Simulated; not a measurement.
# ZnCu2SiTe4: the cell at several levels of theory, part 2 of 2

Plane waves.

## 3. Relaxation with r2SCAN

The cell of step 2 is the starting point.

input.yaml

```yaml
crystal:
  lattice:
    - [-3.0218447868, 3.0218447868, 5.9927079725]
    - [3.0218447868, -3.0218447868, 5.9927079725]
    - [3.0218447868, 3.0218447868, -5.9927079725]
  atoms:
    - { symbol: Zn, position: [0.0, 0.0, 0.0] }
    - { symbol: Si, position: [0.5, 0.5, 0.0] }
    - { symbol: Cu, position: [0.75, 0.25, 0.5] }
    - { symbol: Cu, position: [0.25, 0.75, 0.5] }
    - { symbol: Te, position: [0.3886823683, 0.871394532, 0.0] }
    - { symbol: Te, position: [0.871394532, 0.3886823683, 0.0] }
    - { symbol: Te, position: [0.6113176317, 0.6113176317, 0.4827121637] }
    - { symbol: Te, position: [0.128605468, 0.128605468, 0.5172878363] }
kpoints:
  mp_grid: { grid: [6, 6, 6] }
hamiltonian:
  xc: r2scan
scf:
  occupations: { method: fermi_dirac, width: 0.02 }
relax:
  f_tol: 0.005
  cell: {}
```

Launch:

```sh
dft run input.yaml --threads 4 --pin off --max-ram 5529MiB --backend cpu --events-out ev --progress --plain --runs-dir out
```

The log of the run:

```text
Warning: RAYON_NUM_THREADS=4 ignored (pool sized by the plan → 4); use --threads N
Engine: dft, x86_64-unknown-linux-gnu
Pseudopotentials: kind: paw
Pseudopotential: Zn, paw, valence charge 12, recommended cutoff 500 eV (meta_gga), Zn.paw
Pseudopotential: Si, paw, valence charge 4, recommended cutoff 500 eV (meta_gga), Si.paw
Pseudopotential: Cu, paw, valence charge 19, recommended cutoff 500 eV (meta_gga), Cu.paw
Pseudopotential: Te, paw, valence charge 16, recommended cutoff 500 eV (meta_gga), Te.paw
Functional definition: r2SCAN
  parameter k0 = 0.174
  parameter k1 = 0.065
  parameter a1 = 4.9479
  exchange = r2scan_x(k0 = k0, k1 = k1, a1 = a1)
  correlation = r2scan_c
Crystal: 8 atoms, lattice volume = 218.891 Å³
Basis set: ecut = 500 eV, 5533 PW (Γ), exchange–correlation on 216×216×216 points (64 copies of the dense FFT grid, shifted against one another)
Bands: 71, of which v1, the nominal top of the filled ones, is band 59 counted from 1 (58 counted from 0)
Symmetry: 8 space group operations
Space group: I-42m (ITA 121), of the structure as read, at distance tolerance 6.0e-5 Å
k-points: 30 of 216 (time reversal used)
Non-local potential: Zn, projectors of the file, l = 0: 2, l = 1: 2, l = 2: 3, l = 3: 1
Non-local potential: Si, projectors of the file, l = 0: 2, l = 1: 2, l = 2: 2
Non-local potential: Cu, projectors of the file, l = 0: 3, l = 1: 2, l = 2: 3, l = 3: 1
Non-local potential: Te, projectors of the file, l = 0: 2, l = 1: 2, l = 2: 2, l = 3: 2
PAW form: soft (Blöchl's): semilocal exchange-correlation on the pseudo side does not see the compensation charge
PAW frozen core: Zn, regenerated for the run's functional (the file was generated under x = pbe(κ = 0.804, μ = 0.2195149727645171), c = pbe(β = 0.06672455060314922))
PAW frozen core: Si, regenerated for the run's functional (the file was generated under x = pbe(κ = 0.804, μ = 0.2195149727645171), c = pbe(β = 0.06672455060314922))
PAW frozen core: Cu, regenerated for the run's functional (the file was generated under x = pbe(κ = 0.804, μ = 0.2195149727645171), c = pbe(β = 0.06672455060314922))
PAW frozen core: Te, regenerated for the run's functional (the file was generated under x = pbe(κ = 0.804, μ = 0.2195149727645171), c = pbe(β = 0.06672455060314922))
PAW one-centre angular grid: Zn, 590 points (default); XC on 261 of its mesh's 2673 points in the sphere
PAW one-centre angular grid: Si, 302 points (default); XC on 160 Gauss nodes
PAW one-centre angular grid: Cu, 590 points (default); XC on 160 Gauss nodes
PAW one-centre angular grid: Te, 590 points (default); XC on 160 Gauss nodes
Initial density: superposition of atomic densities (neutral atoms: chi_scale 0, normalization atom), corrected by the library's trained network
Initial wavefunctions: pseudopotential atomic-orbital guess
Functional: x = r2scan, c = r2scan; τ floored in thin density (d = 2e-4 eV/Å³)
SCF iter   1: F=—  HF=-45208.382223 eV  |F-HF|=—  |Δ(HF+E_count)|=         —  Δρ=1.97e-2  dr2=6.04e-1  dr2_τ=9.53e-3  ethr=1.77e-3  ⟨swp⟩=6.5  Hψ=8474  notcnv=0  defer=41
preconditioner: auto → Resta (q_TF=auto, 2.461 Å⁻¹)  ε∞=5.7  [insulator: Δε(μ)=0.579 eV  Ē_g=9.080 eV  σ=0.020 eV  W_gap=1.00  n_scr=60 (ndim 8)  ℏωp=19.8 eV  f_vac=0.098  D(μ)=0.00/eV (n_scr^D=0)  ε∞_Penn≈5.7]
SCF iter   2: F=—  HF=-45208.398533 eV  |F-HF|=—  |Δ(HF+E_count)|=   1.63e-2  Δρ=1.52e-2  dr2=3.00e-1  dr2_τ=3.29e-3  ethr=5.12e-4  ⟨swp⟩=2.8  Hψ=4471  notcnv=0  defer=195
SCF iter   3: F=—  HF=-45208.315065 eV  |F-HF|=—  |Δ(HF+E_count)|=   8.35e-2  Δρ=4.76e-3  dr2=4.01e-2  dr2_τ=2.02e-4  ethr=2.54e-4  ⟨swp⟩=2.1  Hψ=3868  notcnv=0  defer=105
automatic band count: iteration 3 solves 68 bands in place of 71: the levels show a gap, and the empty bands left out lie too high to hold charge; the band table lists the bands solved (type scf.n_extra_bands for more)
SCF iter   4: F=—  HF=-45208.309730 eV  |F-HF|=—  |Δ(HF+E_count)|=   5.33e-3  Δρ=1.35e-3  dr2=2.30e-3  dr2_τ=4.43e-5  ethr=3.40e-5  ⟨swp⟩=2.5  Hψ=2851  notcnv=0  defer=111
SCF iter   5: F=—  HF=-45208.309298 eV  |F-HF|=—  |Δ(HF+E_count)|=   4.33e-4  Δρ=6.66e-4  dr2=7.82e-4  dr2_τ=5.80e-6  ethr=1.95e-6  ⟨swp⟩=2.0  Hψ=2828  notcnv=0  defer=111
SCF iter   6: F=—  HF=-45208.309526 eV  |F-HF|=—  |Δ(HF+E_count)|=   2.28e-4  Δρ=2.85e-4  dr2=1.50e-4  dr2_τ=1.59e-6  ethr=6.63e-7  ⟨swp⟩=2.0  Hψ=2573  notcnv=0  defer=111
SCF iter   7: F=—  HF=-45208.309529 eV  |F-HF|=—  |Δ(HF+E_count)|=   3.12e-6  Δρ=1.40e-4  dr2=3.65e-5  dr2_τ=1.35e-7  ethr=1.27e-7  ⟨swp⟩=2.1  Hψ=2257  notcnv=0  defer=111
SCF iter   8: F=—  HF=-45208.309520 eV  |F-HF|=—  |Δ(HF+E_count)|=   8.71e-6  Δρ=1.09e-5  dr2=5.40e-7  dr2_τ=1.00e-8  ethr=3.09e-8  ⟨swp⟩=2.0  Hψ=2593  notcnv=0  defer=111
SCF iter   9: F=—  HF=-45208.309521 eV  |F-HF|=—  |Δ(HF+E_count)|=   1.50e-7  Δρ=6.85e-6  dr2=1.05e-7  dr2_τ=8.36e-10  ethr=8.47e-11  ⟨swp⟩=5.0  Hψ=8458  notcnv=0
SCF iter  10: F=-45208.309521 eV  HF=-45208.309521 eV  |F-HF|=1.66e-8  |Δ(HF+E_count)|=   1.88e-8  Δρ=4.28e-6  dr2=3.38e-8  dr2_τ=1.67e-10  ethr=8.47e-11  ⟨swp⟩=4.9  Hψ=6989  notcnv=0
SCF 1 converged in 10 iterations: F = -45208.309521 eV  dr2 = 3.38e-8
relax step   1: F+E_penalty+E_count = -45208.30952058 eV  Δ(F+E_penalty+E_count) = +0.000e0 eV  max|allowed force component| = 6.715e-2 eV/Å  Δτ_max = 0.0000 Å  P = -1.552 GPa  Ω = 218.891 Å³  (10 SCF iters, dr2 threshold 1.00e-7 eV, accepted)
Crystal: 8 atoms, lattice volume = 210.243 Å³
Basis set: ecut = 500 eV, 5373 PW (Γ), exchange–correlation on 216×216×216 points (64 copies of the dense FFT grid, shifted against one another)
Initial density: handed on by an earlier stage of this run
Initial wavefunctions: those handed on with the density
iter 1 solved again at ethr=2.02e-5 eV; its pass at ethr=3.10e-3 eV (dr2=2.39e-2 eV) is discarded
SCF iter   1: F=—  HF=-45208.242066 eV  |F-HF|=—  |Δ(HF+E_count)|=         —  Δρ=4.37e-3  dr2=2.48e-2  dr2_τ=6.11e-2  ethr=2.02e-5  ⟨swp⟩=3.0  Hψ=9278  notcnv=0
automatic band count: iteration 1 solves 68 bands in place of 71: the levels show a gap, and the empty bands left out lie too high to hold charge; the band table lists the bands solved (type scf.n_extra_bands for more)
preconditioner: auto → Resta (q_TF=auto, 2.478 Å⁻¹)  ε∞=6.7  [insulator: Δε(μ)=0.482 eV  Ē_g=8.432 eV  σ=0.020 eV  W_gap=1.00  n_scr=60 (ndim 8)  ℏωp=20.2 eV  f_vac=0.080  D(μ)=0.00/eV (n_scr^D=0)  ε∞_Penn≈6.7]
SCF iter   2: F=—  HF=-45208.338724 eV  |F-HF|=—  |Δ(HF+E_count)|=   9.67e-2  Δρ=4.03e-3  dr2=2.04e-2  dr2_τ=1.56e-4  ethr=2.02e-5  ⟨swp⟩=3.2  Hψ=4351  notcnv=0
SCF iter   3: F=—  HF=-45208.333953 eV  |F-HF|=—  |Δ(HF+E_count)|=   4.77e-3  Δρ=8.91e-4  dr2=1.87e-3  dr2_τ=1.61e-5  ethr=1.73e-5  ⟨swp⟩=2.0  Hψ=2818  notcnv=0
SCF iter   4: F=—  HF=-45208.334088 eV  |F-HF|=—  |Δ(HF+E_count)|=   1.35e-4  Δρ=4.25e-4  dr2=4.89e-4  dr2_τ=5.90e-6  ethr=1.58e-6  ⟨swp⟩=1.1  Hψ=2373  notcnv=0
SCF iter   5: F=—  HF=-45208.334166 eV  |F-HF|=—  |Δ(HF+E_count)|=   7.78e-5  Δρ=2.23e-4  dr2=1.25e-4  dr2_τ=7.01e-7  ethr=4.15e-7  ⟨swp⟩=2.0  Hψ=2779  notcnv=0
SCF iter   6: F=—  HF=-45208.334170 eV  |F-HF|=—  |Δ(HF+E_count)|=   3.72e-6  Δρ=1.28e-4  dr2=1.88e-5  dr2_τ=2.39e-7  ethr=1.06e-7  ⟨swp⟩=2.0  Hψ=2772  notcnv=0
SCF iter   7: F=—  HF=-45208.334160 eV  |F-HF|=—  |Δ(HF+E_count)|=   1.03e-5  Δρ=7.57e-5  dr2=6.61e-6  dr2_τ=2.70e-8  ethr=1.59e-8  ⟨swp⟩=2.0  Hψ=2783  notcnv=0
SCF iter   8: F=—  HF=-45208.334162 eV  |F-HF|=—  |Δ(HF+E_count)|=   2.24e-6  Δρ=3.12e-5  dr2=1.22e-6  dr2_τ=9.70e-9  ethr=5.60e-9  ⟨swp⟩=2.0  Hψ=2842  notcnv=0
SCF iter   9: F=-45208.334162 eV  HF=-45208.334162 eV  |F-HF|=6.21e-8  |Δ(HF+E_count)|=   2.05e-8  Δρ=9.12e-6  dr2=2.01e-7  dr2_τ=7.19e-10  ethr=6.78e-10  ⟨swp⟩=4.0  Hψ=7469  notcnv=0
SCF 2 converged in 9 iterations: F = -45208.334162 eV  dr2 = 2.01e-7
relax step   2: F+E_penalty+E_count = -45208.33416184 eV  Δ(F+E_penalty+E_count) = -2.464e-2 eV  max|allowed force component| = 1.391e-1 eV/Å  Δτ_max = 0.0194 Å  P = +0.700 GPa  Ω = 210.243 Å³  energy of the carried Pulay correction = +1.628e-3 eV  (9 SCF iters, dr2 threshold 8.00e-7 eV, accepted)
Crystal: 8 atoms, lattice volume = 212.671 Å³
Basis set: ecut = 500 eV, 5413 PW (Γ), exchange–correlation on 216×216×216 points (64 copies of the dense FFT grid, shifted against one another)
iter 1 solved again at ethr=1.25e-6 eV; its pass at ethr=3.10e-3 eV (dr2=1.47e-3 eV) is discarded
SCF iter   1: F=—  HF=-45208.327915 eV  |F-HF|=—  |Δ(HF+E_count)|=         —  Δρ=9.86e-4  dr2=1.36e-3  dr2_τ=1.24e-2  ethr=1.25e-6  ⟨swp⟩=2.9  Hψ=10037  notcnv=0
automatic band count: iteration 1 solves 68 bands in place of 71: the levels show a gap, and the empty bands left out lie too high to hold charge; the band table lists the bands solved (type scf.n_extra_bands for more)
preconditioner: auto → Resta (q_TF=auto, 2.473 Å⁻¹)  ε∞=6.7  [insulator: Δε(μ)=0.509 eV  Ē_g=8.392 eV  σ=0.020 eV  W_gap=1.00  n_scr=60 (ndim 8)  ℏωp=20.0 eV  f_vac=0.091  D(μ)=0.00/eV (n_scr^D=0)  ε∞_Penn≈6.7]
SCF iter   2: F=—  HF=-45208.342359 eV  |F-HF|=—  |Δ(HF+E_count)|=   1.44e-2  Δρ=9.27e-4  dr2=1.16e-3  dr2_τ=7.02e-6  ethr=1.15e-6  ⟨swp⟩=2.3  Hψ=4094  notcnv=0
SCF iter   3: F=—  HF=-45208.342224 eV  |F-HF|=—  |Δ(HF+E_count)|=   1.34e-4  Δρ=4.15e-4  dr2=3.33e-4  dr2_τ=2.91e-6  ethr=9.81e-7  ⟨swp⟩=2.0  Hψ=3778  notcnv=0
SCF iter   4: F=—  HF=-45208.342233 eV  |F-HF|=—  |Δ(HF+E_count)|=   8.57e-6  Δρ=1.68e-4  dr2=5.68e-5  dr2_τ=9.85e-7  ethr=2.82e-7  ⟨swp⟩=2.0  Hψ=2526  notcnv=0
SCF iter   5: F=—  HF=-45208.342242 eV  |F-HF|=—  |Δ(HF+E_count)|=   9.43e-6  Δρ=6.03e-5  dr2=1.19e-5  dr2_τ=1.16e-7  ethr=4.81e-8  ⟨swp⟩=2.0  Hψ=2820  notcnv=0
SCF iter   6: F=—  HF=-45208.342242 eV  |F-HF|=—  |Δ(HF+E_count)|=   3.49e-7  Δρ=3.71e-5  dr2=3.94e-6  dr2_τ=2.77e-8  ethr=1.00e-8  ⟨swp⟩=2.0  Hψ=2259  notcnv=0
SCF iter   7: F=—  HF=-45208.342243 eV  |F-HF|=—  |Δ(HF+E_count)|=   9.85e-7  Δρ=2.71e-5  dr2=9.45e-7  dr2_τ=4.30e-9  ethr=3.34e-9  ⟨swp⟩=2.0  Hψ=2849  notcnv=0
SCF iter   8: F=-45208.342243 eV  HF=-45208.342243 eV  |F-HF|=3.84e-8  |Δ(HF+E_count)|=   1.41e-7  Δρ=7.68e-6  dr2=7.80e-8  dr2_τ=5.51e-10  ethr=6.78e-10  ⟨swp⟩=4.0  Hψ=7470  notcnv=0
SCF 3 converged in 8 iterations: F = -45208.342243 eV  dr2 = 7.80e-8
relax step   3: F+E_penalty+E_count = -45208.34224299 eV  Δ(F+E_penalty+E_count) = -8.081e-3 eV  max|allowed force component| = 2.941e-2 eV/Å  Δτ_max = 0.0156 Å  P = -0.001 GPa  Ω = 212.671 Å³  energy of the carried Pulay correction = +1.164e-3 eV  (8 SCF iters, dr2 threshold 8.00e-7 eV, accepted)
Crystal: 8 atoms, lattice volume = 212.752 Å³
iter 1 solved again at ethr=8.30e-8 eV; its pass at ethr=3.10e-3 eV (dr2=9.80e-5 eV) is discarded
SCF iter   1: F=—  HF=-45208.342121 eV  |F-HF|=—  |Δ(HF+E_count)|=         —  Δρ=2.71e-4  dr2=1.09e-4  dr2_τ=4.38e-4  ethr=8.30e-8  ⟨swp⟩=2.8  Hψ=8728  notcnv=0
automatic band count: iteration 1 solves 68 bands in place of 71: the levels show a gap, and the empty bands left out lie too high to hold charge; the band table lists the bands solved (type scf.n_extra_bands for more)
preconditioner: auto → Resta (q_TF=auto, 2.473 Å⁻¹)  ε∞=6.7  [insulator: Δε(μ)=0.498 eV  Ē_g=8.389 eV  σ=0.020 eV  W_gap=1.00  n_scr=60 (ndim 8)  ℏωp=20.0 eV  f_vac=0.090  D(μ)=0.00/eV (n_scr^D=0)  ε∞_Penn≈6.7]
SCF iter   2: F=—  HF=-45208.342448 eV  |F-HF|=—  |Δ(HF+E_count)|=   3.27e-4  Δρ=2.07e-4  dr2=5.66e-5  dr2_τ=6.52e-7  ethr=8.30e-8  ⟨swp⟩=2.0  Hψ=3810  notcnv=0
SCF iter   3: F=—  HF=-45208.342436 eV  |F-HF|=—  |Δ(HF+E_count)|=   1.26e-5  Δρ=9.57e-5  dr2=1.38e-5  dr2_τ=9.74e-8  ethr=4.79e-8  ⟨swp⟩=2.0  Hψ=3750  notcnv=0
SCF iter   4: F=—  HF=-45208.342427 eV  |F-HF|=—  |Δ(HF+E_count)|=   8.92e-6  Δρ=2.64e-5  dr2=1.23e-6  dr2_τ=2.30e-8  ethr=1.17e-8  ⟨swp⟩=2.6  Hψ=3235  notcnv=0
SCF iter   5: F=—  HF=-45208.342427 eV  |F-HF|=—  |Δ(HF+E_count)|=   3.74e-7  Δρ=1.29e-5  dr2=3.71e-7  dr2_τ=3.17e-9  ethr=1.04e-9  ⟨swp⟩=2.0  Hψ=2762  notcnv=0
SCF iter   6: F=—  HF=-45208.342427 eV  |F-HF|=—  |Δ(HF+E_count)|=   2.16e-8  Δρ=4.58e-6  dr2=5.44e-8  dr2_τ=1.12e-9  ethr=3.14e-10  ⟨swp⟩=2.0  Hψ=2575  notcnv=0
SCF iter   7: F=-45208.342427 eV  HF=-45208.342427 eV  |F-HF|=4.83e-9  |Δ(HF+E_count)|=   2.12e-8  Δρ=2.30e-6  dr2=7.21e-9  dr2_τ=9.49e-11  ethr=4.58e-11  ⟨swp⟩=4.1  Hψ=6703  notcnv=0
SCF 4 converged in 7 iterations: F = -45208.342427 eV  dr2 = 7.21e-9
relax step   4: F+E_penalty+E_count = -45208.34242716 eV  Δ(F+E_penalty+E_count) = -1.842e-4 eV  max|allowed force component| = 4.256e-3 eV/Å  Δτ_max = 0.0035 Å  P = -0.022 GPa  Ω = 212.752 Å³  energy of the carried Pulay correction = +1.149e-3 eV  (7 SCF iters, dr2 threshold 5.41e-8 eV, accepted)
Initial wavefunctions: pseudopotential atomic-orbital guess (no wavefunctions were taken with the density)
iter 1 solved again at ethr=2.30e-7 eV; its pass at ethr=3.10e-3 eV (dr2=2.71e-4 eV) is discarded
SCF iter   1: F=—  HF=-45208.341376 eV  |F-HF|=—  |Δ(HF+E_count)|=         —  Δρ=2.81e-5  dr2=4.27e-7  dr2_τ=9.36e-7  ethr=2.30e-7  ⟨swp⟩=4.0  Hψ=15070  notcnv=0
preconditioner: auto → Resta (q_TF=auto, 2.473 Å⁻¹)  ε∞=5.9  [insulator: Δε(μ)=0.496 eV  Ē_g=9.014 eV  σ=0.020 eV  W_gap=1.00  n_scr=60 (ndim 8)  ℏωp=20.0 eV  f_vac=0.090  D(μ)=0.00/eV (n_scr^D=0)  ε∞_Penn≈5.9]
SCF iter   2: F=—  HF=-45208.341376 eV  |F-HF|=—  |Δ(HF+E_count)|=   7.61e-8  Δρ=4.10e-5  dr2=2.03e-6  dr2_τ=6.28e-8  ethr=3.62e-10  ⟨swp⟩=2.9  Hψ=4605  notcnv=0
SCF iter   3: F=—  HF=-45208.341376 eV  |F-HF|=—  |Δ(HF+E_count)|=   4.56e-7  Δρ=3.29e-5  dr2=1.42e-6  dr2_τ=2.26e-8  ethr=3.62e-10  ⟨swp⟩=2.9  Hψ=3985  notcnv=0
SCF iter   4: F=—  HF=-45208.341376 eV  |F-HF|=—  |Δ(HF+E_count)|=   4.22e-7  Δρ=2.74e-6  dr2=7.82e-9  dr2_τ=6.52e-10  ethr=3.62e-10  ⟨swp⟩=2.0  Hψ=3900  notcnv=0
SCF iter   5: F=—  HF=-45208.341376 eV  |F-HF|=—  |Δ(HF+E_count)|=  4.07e-10  Δρ=1.98e-6  dr2=4.41e-9  dr2_τ=2.54e-10  ethr=6.62e-12  ⟨swp⟩=2.0  Hψ=3840  notcnv=0
SCF iter   6: F=—  HF=-45208.341376 eV  |F-HF|=—  |Δ(HF+E_count)|=   5.98e-9  Δρ=6.92e-7  dr2=6.90e-10  dr2_τ=3.65e-11  ethr=3.74e-12  ⟨swp⟩=2.0  Hψ=3900  notcnv=0
SCF iter   7: F=-45208.341376 eV  HF=-45208.341376 eV  |F-HF|=1.46e-11  |Δ(HF+E_count)|=  1.31e-10  Δρ=1.52e-7  dr2=3.62e-11  dr2_τ=3.96e-12  ethr=1.00e-12  ⟨swp⟩=4.0  Hψ=9579  notcnv=0
SCF 5 converged in 7 iterations: F = -45208.341376 eV  dr2 = 3.62e-11
relax step   5: F+E_penalty+E_count = -45208.34137593 eV  Δ(F+E_penalty+E_count) = +1.051e-3 eV  max|allowed force component| = 4.281e-3 eV/Å  Δτ_max = 0.0000 Å  P = -0.028 GPa  Ω = 212.752 Å³  stress off target by 3.31e-2 GPa  SCF on the basis re-selected at this cell (its energy is not comparable with the rows above)  (7 SCF iters)
basis re-selected at this cell: Δ(F+E_penalty+E_count) = +1.051e-3 eV, ΔP = -0.006 GPa vs the last step (what re-selecting the basis moved, of the pressure what is left beyond the Pulay correction that the steps carried, after the strain that the cell walked since its last selection, with what the two solves' SCF thresholds leave and, on support functions, any second-order correction that the steps lacked; it is no measure of the basis error at this ecutwfc). This SCF's stress stands 3.31e-2 GPa from its target on what of the cell is left free (relax.cell.stress_tol is 5.00e-2 GPa) and its largest allowed force component is 4.28e-3 eV/Å (relax.f_tol is 5.00e-3 eV/Å): within both
SCF converged after 7 iterations
Free energy (F): -45208.341376 eV
Harris-Foulkes:  -45208.341376 eV  (|F-HF|=1.46e-11)
Internal energy: -45208.341376 eV  (E = F + TS)
E sigma→0 (E₀):  -45208.341376 eV
Entropy (-TS):   -0.000000 eV (-0.000 meV/atom)
Fermi energy:    8.623720 eV
--- Per-component energies (eV) ---
  E_band       = -2165.801320
  E_kinetic    = 1491.497863
  E_local      = -19617.312885  (includes V_loc(G=0)·N_el)
  E_nonlocal   = 208.037913
  E_hartree    = 9743.585904
  E_xc         = -800.249748
  E_vxc        = -794.324850  (∫ρ·V_xc dr)
  E_paw        = -24487.703416  (= ΣΔE_a)
  E_vpaw       = -2990.571160  (= ΣTr[D̂ρ^β])
  E_aug_tail   = 0.000080  (compensation charges beyond the density's cutoff)
  E_vtau       = 49.699495  (kinetic-family band-sum trace: ∫τ·v_τ [+ j·A + Jᵃ·Aᵃ] dr)
  E_ewald      = -11746.475242
  E_core_change = 0.278154  (= ΣΔE_core)
  E_smearing   = -0.000000  (= −TS)
  E_closure    = 0.000000  (closes the sum)
  Σ components = -45208.341376   (vs F -45208.341376, Δ=0.00e0)
--- Forces (eV/Å), atoms counted from 1 ---
  atom   1  Zn    -0.00000000    -0.00000000     0.00000000
  atom   2  Si    -0.00000000    -0.00000000     0.00000000
  atom   3  Cu     0.00000000     0.00000000    -0.00000000
  atom   4  Cu     0.00000000     0.00000000    -0.00000000
  atom   5  Te    -0.00091068     0.00091068     0.00428067
  atom   6  Te     0.00091068    -0.00091068     0.00428067
  atom   7  Te    -0.00091068    -0.00091068    -0.00428067
  atom   8  Te     0.00091068     0.00091068    -0.00428067
  max |Σ_I F_I| component: 2.78e-17 eV/Å
--- Stress (GPa, compression-positive) ---
       -0.033124      -0.000000      -0.000000
       -0.000000      -0.033124       0.000000
       -0.000000       0.000000      -0.017474
  P = ⅓ Tr σ = -0.0279 GPa (-0.279 kbar)
--- Relaxed structure (4 steps of the walk, 4 accepted, 1 SCFs on fresh bases) ---
  F+E_penalty+E_count = -45208.34137593 eV   max|allowed force component| = 4.281e-3 eV/Å   (the final SCF, on the basis selected at the relaxed cell)
  cell:  # Å, volume = 212.7524 Å³
    - [-2.9898084129828035, 2.9898084129828035, 5.950146565873463]
    - [2.9898084129828035, -2.9898084129828035, 5.950146565873463]
    - [2.9898084129828035, 2.9898084129828035, -5.950146565873463]
  atoms:
    - { symbol: Zn, position: [7.882829775829157e-20, 3.846462820867718e-20, 3.5878817377434416e-20] }
    - { symbol: Si, position: [0.5, 0.5, 3.587881737743437e-20] }
    - { symbol: Cu, position: [0.75, 0.24999999999999997, 0.4999999999999999] }
    - { symbol: Cu, position: [0.24999999999999997, 0.75, 0.4999999999999999] }
    - { symbol: Te, position: [0.3877001500962222, 0.8713024811200247, 0.0] }
    - { symbol: Te, position: [0.8713024811200247, 0.3877001500962222, 0.0] }
    - { symbol: Te, position: [0.6122998499037778, 0.6122998499037778, 0.48360233102380257] }
    - { symbol: Te, position: [0.12869751887997527, 0.12869751887997527, 0.5163976689761973] }
```

It took 49 s on 4 threads of Intel Xeon 6975P-C (Granite Rapids), shared host; peak memory 1.5 GiB.

The steps:

```tsv
step	energy change (meV/atom)	largest force (eV/Å)	pressure (GPa)	volume (Å³/atom)
1	0.0	0.0672	-1.55	27.361
2	-3.1	0.1391	0.70	26.280
3	-4.1	0.0294	0.00	26.584
4	-4.1	0.0043	-0.02	26.594
5	-4.0	0.0043	-0.03	26.594
```

Step 5 solves the same cell on a plane-wave basis chosen anew, so the energy can jump there without a move.

The table lists every geometry solved, with passes on a fresh basis, whose energies don't compare exactly with the rows above.

|  | before | after | change |
| --- | --- | --- | --- |
| a (Å) | 6.044 | 5.980 | -1.06 % |
| c (Å) | 11.985 | 11.900 | -0.71 % |
| volume (Å³/atom) | 27.361 | 26.594 | -2.80 % |
| shortest distance (Å) | 2.577 | 2.555 | -0.82 % |
| space group | I-42m | I-42m | same |

## 4. The cells side by side

This closing draws on all 2 parts.

| level | a (Å) | c (Å) | volume (Å³/atom) | space group | SCF geometries |
| --- | --- | --- | --- | --- | --- |
| PBE | 6.044 | 11.985 | 27.361 | I-42m | 5 |
| r2SCAN | 5.980 | 11.900 | 26.594 | I-42m | 5 |

**Reading.** The first relaxation changed the volume by +3.0 % from the start. The volume runs from r2SCAN (least) to PBE (most), a spread of 2.9 %, or 1.0 % in length if all axes shared it alike.
